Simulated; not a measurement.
# Molecular dynamics of K3HS2O8

Input file:

```yaml
crystal:
  lattice:
    - [7.497408, -2.89731, 0.0]
    - [7.497408, 2.89731, 0.0]
    - [-2.25212, 0.0, 9.71554]
  atoms:
    - { symbol: K, position: [0.79505876, 0.22999285, 0.24000123] }
    - { symbol: K, position: [0.21177538, 0.75813496, 0.74299802] }
    - { symbol: K, position: [0.07487308, 0.59853493, 0.34971804] }
    - { symbol: K, position: [0.42759427, 0.94519909, 0.15599832] }
    - { symbol: K, position: [0.90786422, 0.46737978, 0.66707465] }
    - { symbol: K, position: [0.56506061, 0.02959473, 0.83173093] }
    - { symbol: H, position: [0.49534916, 0.56062536, -0.01182001] }
    - { symbol: H, position: [0.53361735, 0.48105132, 0.47275083] }
    - { symbol: S, position: [0.14988751, 0.63483458, 0.02812495] }
    - { symbol: S, position: [0.40869141, 0.85938284, 0.48088033] }
    - { symbol: S, position: [0.85260692, 0.42993524, 0.97385899] }
    - { symbol: S, position: [0.59899124, 0.17482806, 0.50383579] }
    - { symbol: O, position: [0.31960869, 0.39498516, 0.08163174] }
    - { symbol: O, position: [0.66767581, 0.69978232, 0.44654281] }
    - { symbol: O, position: [0.67644923, 0.69011186, 0.92383217] }
    - { symbol: O, position: [0.37969542, 0.3634175, 0.58681489] }
    - { symbol: O, position: [0.92395063, 0.85230094, 0.11280848] }
    - { symbol: O, position: [0.23661118, 0.07347945, 0.39115786] }
    - { symbol: O, position: [0.08022064, 0.21478713, 0.89446308] }
    - { symbol: O, position: [0.80729478, 0.92796828, 0.55329288] }
    - { symbol: O, position: [0.07891237, 0.62543843, 0.87192103] }
    - { symbol: O, position: [0.40655652, 0.92500135, 0.63572492] }
    - { symbol: O, position: [0.90163178, 0.43873416, 0.11915145] }
    - { symbol: O, position: [0.51027709, 0.15554911, 0.35723399] }
    - { symbol: O, position: [0.29590439, 0.69223682, 0.04115103] }
    - { symbol: O, position: [0.3167926, 0.7319182, 0.43507522] }
    - { symbol: O, position: [0.70175303, 0.36894979, 0.94396739] }
    - { symbol: O, position: [0.70015583, 0.28026041, 0.49954601] }
basis:
  ecutwfc: 420.0
kpoints:
  mp_grid: { grid: [2, 2, 1] }
hamiltonian:
  xc: pbe
scf:
  occupations: { method: fermi_dirac, width: 0.05 }
  lower_state_search: "off"
md:
  timestep: 0.5
  n_steps: 370
  ensemble: nve
  temperature: 1170.0
  initial_velocities: maxwell_boltzmann
  seed: 371097
```

Run as:

```bash
$ dft run input.yaml --threads 2 --pin off --max-ram 5120MiB --backend cpu --events-out ev --progress --plain --runs-dir out
```

It goes on from the last frame of an earlier run, with new velocities.

Output, in part (step lines):

```
md step     0: t =     0.00 fs  T =  1170.0 K  F+E_penalty+E_count = -21951.41106651 eV  E_kin = 4.083323 eV  conserved = -21947.32774315 eV  (9 SCF iters)
md step     1: t =     0.50 fs  T =  1177.2 K  F+E_penalty+E_count = -21951.43633599 eV  E_kin = 4.108326 eV  conserved = -21947.32801003 eV  (8 SCF iters)
md step     2: t =     1.00 fs  T =  1182.2 K  F+E_penalty+E_count = -21951.45407945 eV  E_kin = 4.125778 eV  conserved = -21947.32830147 eV  (8 SCF iters)
md step     3: t =     1.50 fs  T =  1184.0 K  F+E_penalty+E_count = -21951.46063571 eV  E_kin = 4.132076 eV  conserved = -21947.32855936 eV  (8 SCF iters)
md step     4: t =     2.00 fs  T =  1181.7 K  F+E_penalty+E_count = -21951.45297988 eV  E_kin = 4.124278 eV  conserved = -21947.32870193 eV  (8 SCF iters)
md step     5: t =     2.50 fs  T =  1175.1 K  F+E_penalty+E_count = -21951.42990541 eV  E_kin = 4.101256 eV  conserved = -21947.32864955 eV  (4 SCF iters)
md step     6: t =     3.00 fs  T =  1164.7 K  F+E_penalty+E_count = -21951.39312538 eV  E_kin = 4.064749 eV  conserved = -21947.32837641 eV  (4 SCF iters)
md step     7: t =     3.50 fs  T =  1151.7 K  F+E_penalty+E_count = -21951.34752909 eV  E_kin = 4.019565 eV  conserved = -21947.32796436 eV  (4 SCF iters)
[... lines left out ...]
md step   370: t =   185.00 fs  T =   946.9 K  F+E_penalty+E_count = -21950.63365326 eV  E_kin = 3.304746 eV  conserved = -21947.32890766 eV  (8 SCF iters)
```

The steps, from the saved trajectory:

```csv
time (fs),T (K),potential energy less start (eV),conserved less start (meV/atom)
0.0,1170,0.000,0.00
6.0,1096,0.256,-0.01
12.0,989,0.633,0.03
18.0,1033,0.479,-0.02
24.0,1075,0.330,0.00
30.0,1021,0.522,0.02
36.0,967,0.707,-0.01
42.0,927,0.848,0.01
48.0,857,1.091,0.02
54.0,1004,0.580,-0.01
60.0,992,0.629,0.22
66.0,1010,0.560,0.06
72.0,1207,-0.130,-0.03
78.0,1013,0.548,0.03
84.0,902,0.937,0.04
90.0,931,0.834,0.05
96.0,1070,0.348,-0.05
102.0,897,0.952,-0.02
108.0,829,1.190,0.00
114.0,961,0.727,-0.05
120.0,1045,0.437,0.00
126.0,896,0.957,0.04
132.0,897,0.952,0.01
138.0,803,1.280,0.02
144.0,731,1.534,0.02
150.0,982,0.653,-0.05
156.0,849,1.119,0.01
162.0,767,1.406,-0.06
168.0,717,1.581,-0.01
174.0,704,1.624,0.00
180.0,845,1.135,-0.02
```

The run went to its last step. The conserved energy stayed within 0.22 meV per atom of its start (net change -0.042 meV per atom), so the integration is sound. A run of 0.18 ps of so small a system gives no equilibrium averages. Limits of this set-up: coarse k mesh.

Mean squared displacements from the first frame to the last, about the centre of mass: K 0.39 Å², H 0.25 Å², S 0.19 Å², O 0.52 Å².

Last frame:

```xyz
28
Lattice="7.4974 -2.8973 0.0000 7.4974 2.8973 0.0000 -2.2521 0.0000 9.7155" Properties=species:S:1:pos:R:3
K 6.859 -1.444 2.691
K 6.085 1.679 7.310
K 3.701 1.645 3.222
K 10.488 1.844 1.484
K 9.192 -1.598 5.874
K 2.907 -1.396 8.626
H 7.886 -0.188 -0.038
H 6.323 -0.075 5.127
S 5.893 1.519 0.189
S 8.082 1.140 4.264
S 7.505 -1.148 9.216
S 4.568 -1.459 5.423
O 4.994 0.421 0.566
O 8.828 0.270 3.281
O 7.794 -0.023 8.407
O 3.641 -0.273 5.508
O 13.172 -0.095 0.973
O 0.759 -0.253 3.963
O 0.198 0.367 8.576
O 11.747 0.246 6.261
O 3.580 1.832 8.418
O 8.627 0.876 5.533
O 10.289 -0.854 0.878
O 4.595 -1.778 4.005
O 7.301 0.960 0.511
O 6.497 0.711 4.280
O 5.877 -1.245 9.537
O 5.974 -0.936 5.937
```

Time of the run: 27 min on 2 threads of Arm Neoverse V1, with other jobs on the host, peak memory 1 GiB.
